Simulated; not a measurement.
# GaH₃+ (doublet): correlated methods under varied settings at scale of all distances = 2.015

What do other methods and options give for GaH₃+ (doublet) at this geometry, and how long do they take?

Program: an electronic-structure code, Gaussian basis. Level of theory: the settings change from run to run. These are calculated values, not measurements.

14 further runs of the same task are left out: 1 for a known fault of the program, 12 that didn't finish, 1 set aside as unsound or not needed.

**1. The system**

The geometry derives from a PBE0/def2-TZVP stationary point (not a proven minimum). All distances are scaled together. No spin-orbit coupling is included. The filled d shell of Ga may be among the frozen orbitals whatever the setting's name suggests; the logs give the count.

4 atoms, charge 1, spin multiplicity 2.

Atoms are counted from 1 here; the program's logs count them from 0.

No contacts short enough for the rule that draws bonds.

As a file:

```xyz
4
GaH3
Ga    0.0000    0.0510    0.0000
H     0.0000   -4.1252    0.0000
H     0.0000    0.2971   -3.0772
H     0.0000    0.2971    3.0772
```

**2. MP2 on ROHF/def2-mTZVP**

Input file in.yaml:

```yaml
crystal:
  periodic: [false, false, false]
  atoms:
    - {symbol: Ga, position_ang: [0.000000, 0.051046, 0.000000]}
    - {symbol: H, position_ang: [0.000000, -4.125225, 0.000000]}
    - {symbol: H, position_ang: [0.000000, 0.297088, -3.077248]}
    - {symbol: H, position_ang: [0.000000, 0.297088, 3.077248]}
basis:
  gaussian: {orbitals: def2-mTZVP}
total_charge: 1
magnetization: {spin_polarized: false, initial_magnetization: 1}
correlation: {method: mp2, electrons: outside_noble_gas}
accuracy: high
```

Run with:

```console
> dft run in.yaml --threads 1 --pin off --events-out ev --progress --plain --max-ram 2393MiB
```

The program printed:

```text
Functional definition: HF
  name "HF"
  cite "Fock, Z. Phys. 61, 126 (1930) doi:10.1007/BF01340294"
  parent pbe
  exchange = exact_x
  correlation = 0
748 factors; integrals over basis functions are off by at most 3.9e-9 eV
mean field evaluation 1: about -52358.5113 eV, gradient 7.7e0 eV
mean field evaluation 2: about -52358.5281 eV, gradient 7.6e0 eV
mean field evaluation 4: about -52353.8602 eV, gradient 1.8e1 eV
mean field evaluation 8: about -52362.9640 eV, gradient 5.2e0 eV
mean field evaluation 16: about -52363.6176 eV, gradient 1.0e-8 eV
mean field evaluation 32: about -52358.5119 eV, gradient 7.7e0 eV
mean field -52363.61761894 eV, -1924.3274541612 hartree, gradient 1.6e-8 eV, S^2 0.750000; 2 other end points of the search recorded, 0 dependent functions left out
unrestricted determinant -52368.80028575 eV, -1924.5179136536 hartree, S^2 1.7502
14 core orbitals not correlated: weight in the atoms' cores, before any rotation towards them, 1.000 or more for the frozen orbitals, at most 0.000 for the correlated occupied ones
reference -52363.61761894 eV, -1924.3274541612 hartree; 3, 2 occupied and 28, 29 virtual orbitals, 748 factors
second order -3.85751123 eV of doubles, -0.00000649 eV of singles
WARN: the method's energy lies above the unrestricted determinant's, so it is not that of the lowest state
Total energy: -52367.47513667 eV, -1924.4692153230 hartree
```

Run time: 0.75 s. Hardware: 1 thread of Arm Neoverse V2, shared host.

The report marks this result as in doubt.

**3. MP2 on UHF/aug-cc-pVDZ**

in.yaml: that of step 2 with these lines changed.

```diff
@@ -8,6 +8,6 @@
 basis:
-  gaussian: {orbitals: def2-mTZVP}
+  gaussian: {orbitals: aug-cc-pVDZ}
 total_charge: 1
-magnetization: {spin_polarized: false, initial_magnetization: 1}
+magnetization: {spin_polarized: true, initial_magnetization: 1}
 correlation: {method: mp2, electrons: outside_noble_gas}
-accuracy: high
+output: {forces: true}
```

The command is unchanged.

The program printed, shortened:

```text
Functional definition: HF
  name "HF"
  cite "Fock, Z. Phys. 61, 126 (1930) doi:10.1007/BF01340294"
  parent pbe
[...]
659 factors; integrals over basis functions are off by at most 5.9e-4 eV
[...]
mean field -52368.02829359 eV, -1924.4895434651 hartree, gradient 1.3e-6 eV, S^2 1.753480; 10 other end points of the search recorded, 0 dependent functions left out
14 core orbitals not correlated: weight in the atoms' cores, before any rotation towards them, 1.000 or more for the frozen orbitals, at most 0.000 for the correlated occupied ones
reference -52368.02829359 eV, -1924.4895434651 hartree; 3, 2 occupied and 46, 47 virtual orbitals, 659 factors
second order -0.68738326 eV of doubles, -0.00000000 eV of singles
[...]
Total energy: -52368.71567685 eV, -1924.5148043339 hartree
Atom 0 at     0.000000     0.051046     0.000000 Å, force     0.000000    -0.013672    -0.000083 eV/Å
Atom 1 at     0.000000    -4.125225     0.000000 Å, force    -0.000000     0.018032     0.000091 eV/Å
Atom 2 at     0.000000     0.297088    -3.077248 Å, force     0.000000    -0.002118     0.022351 eV/Å
Atom 3 at     0.000000     0.297088     3.077248 Å, force    -0.000000    -0.002242    -0.022358 eV/Å
Dipole moment:     0.000000     0.079858    -0.000003 e Å
```

It took 3.9 s on 1 thread of Arm Neoverse V2, shared host.

From the report: ⟨S²⟩ of the determinant 1.753 (pure doublet: 0.75). The determinant is far from a pure spin state, so its energy mixes those of several spin states (harmless only where they are near-degenerate, as at dissociation).

**4. MP2 on ROHF/aug-cc-pVDZ**

in.yaml: that of step 3 with these lines changed.

```diff
@@ -10,4 +10,3 @@
 total_charge: 1
-magnetization: {spin_polarized: true, initial_magnetization: 1}
+magnetization: {spin_polarized: false, initial_magnetization: 1}
 correlation: {method: mp2, electrons: outside_noble_gas}
-output: {forces: true}
```

Same command.

The program printed, shortened:

```text
Functional definition: HF
  name "HF"
  cite "Fock, Z. Phys. 61, 126 (1930) doi:10.1007/BF01340294"
  parent pbe
[...]
659 factors; integrals over basis functions are off by at most 5.9e-4 eV
[...]
mean field -52362.84539633 eV, -1924.2990755039 hartree, gradient 1.8e-6 eV, S^2 0.750000; 2 other end points of the search recorded, 0 dependent functions left out
unrestricted determinant -52368.01835625 eV, -1924.4891782744 hartree, S^2 1.7502
14 core orbitals not correlated: weight in the atoms' cores, before any rotation towards them, 1.000 or more for the frozen orbitals, at most 0.000 for the correlated occupied ones
reference -52362.84539633 eV, -1924.2990755039 hartree; 3, 2 occupied and 46, 47 virtual orbitals, 659 factors
second order -3.99404980 eV of doubles, -0.00001456 eV of singles
WARN: the method's energy lies above the unrestricted determinant's, so it is not that of the lowest state
Total energy: -52366.83946069 eV, -1924.4458546618 hartree
```

Wall time 1.4 s (1 thread of Arm Neoverse V2, shared host).

The report marks this result as in doubt.

**5. CASSCF(3,10)/6-31G***

in.yaml: that of step 4 with these lines changed.

```diff
@@ -8,5 +8,5 @@
 basis:
-  gaussian: {orbitals: aug-cc-pVDZ}
+  gaussian: {orbitals: "6-31G*", point_charges: [{charge: 1.00, position_ang: [4.069, -0.932, -0.572]}]}
 total_charge: 1
 magnetization: {spin_polarized: false, initial_magnetization: 1}
-correlation: {method: mp2, electrons: outside_noble_gas}
+correlation: {active_space: {window: {electrons: 3, orbitals: 10}}}
```

Same command.

The program printed:

```text
Functional definition: HF
  name "HF"
  cite "Fock, Z. Phys. 61, 126 (1930) doi:10.1007/BF01340294"
  parent pbe
  exchange = exact_x
  correlation = 0
408 factors; integrals over basis functions are off by at most 5.8e-4 eV
mean field evaluation 1: about -52347.7332 eV, gradient 8.4e0 eV
mean field evaluation 2: about -52347.7346 eV, gradient 8.4e0 eV
mean field evaluation 4: about -52342.8112 eV, gradient 1.8e1 eV
mean field evaluation 8: about -52352.5001 eV, gradient 4.9e0 eV
mean field evaluation 16: about -52349.9089 eV, gradient 1.0e1 eV
mean field evaluation 32: about -52341.5108 eV, gradient 2.2e1 eV
mean field -52352.88286647 eV, -1923.9329592843 hartree, gradient 5.0e-6 eV, S^2 0.750000; 1 other end points of the search recorded, 0 dependent functions left out
reference -52352.88286647 eV, -1923.9329592843 hartree; 17, 16 occupied and 24, 25 virtual orbitals, 408 factors
state -52357.87009004 eV, -1924.1162363700 hartree
Total energy: -52357.87009004 eV, -1924.1162363700 hartree
```

Run time: 7 s. Hardware: 1 thread of Arm Neoverse V2, shared host.

From the report: 450 determinants; active occupations 1.07, 1.00, 0.93, 0.00, 0.00, 0.00, 0.00, 0.00, 0.00, 0.00.

**6. MRCISD+Q(relaxed)(3,5)/def2-mTZVP**

Input file in.yaml:

```yaml
crystal:
  periodic: [false, false, false]
  atoms:
    - {symbol: Ga, position_ang: [0.000000, 0.051046, 0.000000]}
    - {symbol: H, position_ang: [0.000000, -4.125225, 0.000000]}
    - {symbol: H, position_ang: [0.000000, 0.297088, -3.077248]}
    - {symbol: H, position_ang: [0.000000, 0.297088, 3.077248]}
basis:
  gaussian: {orbitals: def2-mTZVP}
total_charge: 1
magnetization: {spin_polarized: false, initial_magnetization: 1}
correlation: {method: fic_mrcisd_q_relaxed, electrons: outside_noble_gas, active_space: {window: {electrons: 3, orbitals: 5}}}
scf: {lower_state_search: full}
```

Launched as before.

The program printed, shortened:

```text
Functional definition: HF
  name "HF"
  cite "Fock, Z. Phys. 61, 126 (1930) doi:10.1007/BF01340294"
  parent pbe
[...]
440 factors; integrals over basis functions are off by at most 2.7e-4 eV
[...]
mean field -52363.61761836 eV, -1924.3274541398 hartree, gradient 3.7e-6 eV, S^2 0.750000; 5 other end points of the search recorded, 0 dependent functions left out
reference -52363.61761836 eV, -1924.3274541398 hartree; 17, 16 occupied and 28, 29 virtual orbitals, 440 factors
state -52368.80800128 eV, -1924.5181971941 hartree
contracted CI cycle   1: correlation 0.00000000 eV, 0.0000000000 hartree, residual 5.37e0 eV
contracted CI cycle   2: correlation -0.92878759 eV, -0.0341323143 hartree, residual 2.00e0 eV
contracted CI cycle   3: correlation -1.02233296 eV, -0.0375700434 hartree, residual 6.33e-1 eV
contracted CI cycle   4: correlation -1.02931609 eV, -0.0378266686 hartree, residual 1.96e-1 eV
contracted CI cycle   5: correlation -1.03025622 eV, -0.0378612177 hartree, residual 9.41e-2 eV
contracted CI cycle   6: correlation -1.03043317 eV, -0.0378677207 hartree, residual 5.39e-2 eV
contracted CI cycle   7: correlation -1.03049055 eV, -0.0378698291 hartree, residual 1.58e-2 eV
contracted CI cycle   8: correlation -1.03049522 eV, -0.0378700007 hartree, residual 5.01e-3 eV
contracted CI cycle   9: correlation -1.03049583 eV, -0.0378700234 hartree, residual 2.46e-3 eV
contracted CI cycle  10: correlation -1.03049598 eV, -0.0378700288 hartree, residual 1.07e-3 eV
state -52368.80800128 eV, -1924.5181971941 hartree; corrected -52369.89108754 eV, -1924.5579998799 hartree
WARN: 2 active orbitals are nearly empty or full. The corrections depend on them more than the energy does, and are more stable in an active space without them
Total energy: -52369.89108754 eV, -1924.5579998799 hartree
```

Run time: 15 s. Hardware: 1 thread of Arm Neoverse V2, shared host.

From the report: 24 determinants; active occupations 1.06, 1.00, 0.94, 0.00, 0.00. The report marks this result as in doubt.

**7. All runs side by side**

Where basis and cores are those of an earlier FCI/aug-cc-pVDZ run (-52369.0751 eV), and the state is the same kind, the miss against it is given. † marks a result that the program doubts.

```
                                      level         correlated  functions  energy (eV)  from FCI (meV)    time
                   MP2 on ROHF/def2-mTZVP †  outside noble gas         45  -52367.4751                  0.75 s
                     MP2 on UHF/aug-cc-pVDZ  outside noble gas         63  -52368.7157           359.4   3.9 s
                  MP2 on ROHF/aug-cc-pVDZ †  outside noble gas         63  -52366.8395          2235.7   1.4 s
CASSCF(3,10)/6-31G* (beside a point charge)                            41  -52357.8701                     7 s
        MRCISD+Q(relaxed)(3,5)/def2-mTZVP †  outside noble gas         45  -52369.8911                    15 s
```

**8. Summary of results**

```
quantity                                      value
    runs                                          5
quickest           MP2 on ROHF/def2-mTZVP †, 0.75 s
 slowest  MRCISD+Q(relaxed)(3,5)/def2-mTZVP †, 15 s
```

In words: Total energies in different bases, with other cores or another treatment of relativity can't be set against each other. MRCISD+Q(relaxed)(3,5)/def2-mTZVP † took 20 times as long as MP2 on ROHF/def2-mTZVP †; the jobs differ in more than the method. Among the correlated runs with a miss given, it spans +359 to +2236 meV.
